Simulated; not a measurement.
**IrRu under changes of volume**

One of the cells (13.932 Å³/atom); the others are scaled copies at fixed shape and fractional positions:

```xyz
2
Lattice="1.3481 0.7784 4.4258 -1.3481 0.7784 4.4258 0.0000 -1.5567 4.4258" Properties=species:S:1:pos:R:3 pbc="T T T"
Ir    0.0000    0.0000    0.0000
Ru    0.0000    0.0000    6.6387
```

The cell comes from a database or a generator and needn't be the stable form of this composition.

- Program: an electronic-structure code
- Functional: r2SCAN
- Potentials or basis: all-electron LAPW, scalar-relativistic
- Basis error allowed: 0.001 eV/atom
- k mesh: 11 × 11 × 11
- Occupations: fermi-dirac, width 0.05 eV
- Spin: no spin polarisation

```tsv
volume (Å³/atom)	energy over the lowest point (meV/atom)	pressure (GPa)
13.096	51.88	23.3
13.375	19.76	13.9
13.654	3.04	5.6
13.932	0.00	-1.8
14.211	?	?
14.490	28.98	-14.2
14.768	58.40	-19.4
```

Question: What does the run at 14.211 Å³/atom give?

Answer: Energy over the lowest point 9.11 meV/atom; pressure -8.4 GPa.

Worked out: A Birch-Murnaghan fit of order 3 (a polynomial in V^(-2/3)) to the other rows has its minimum at 13.86 Å³/atom with B0 = V·E''(V) = 358 GPa and B' = 4.8 at fixed shape and positions, which overstates the stiffness. It gives 9.08 meV/atom at 14.211 Å³/atom, against the run's 9.11, and -dE/dV = -8.4 GPa, against -8.4.

Energies are extrapolated to zero smearing.

Cost: 7 timed runs behind this (r2SCAN single point; inputs of 2 atoms) took 69 to 76 s of wall time each (median 72 s), on one thread of Arm Neoverse V2. Launch command: `dft run input.yaml --threads 1 --pin off --max-ram 3072MiB --backend cpu --events-out ev --progress --plain --runs-dir out`. The hosts were shared with other jobs. The program was a development build.
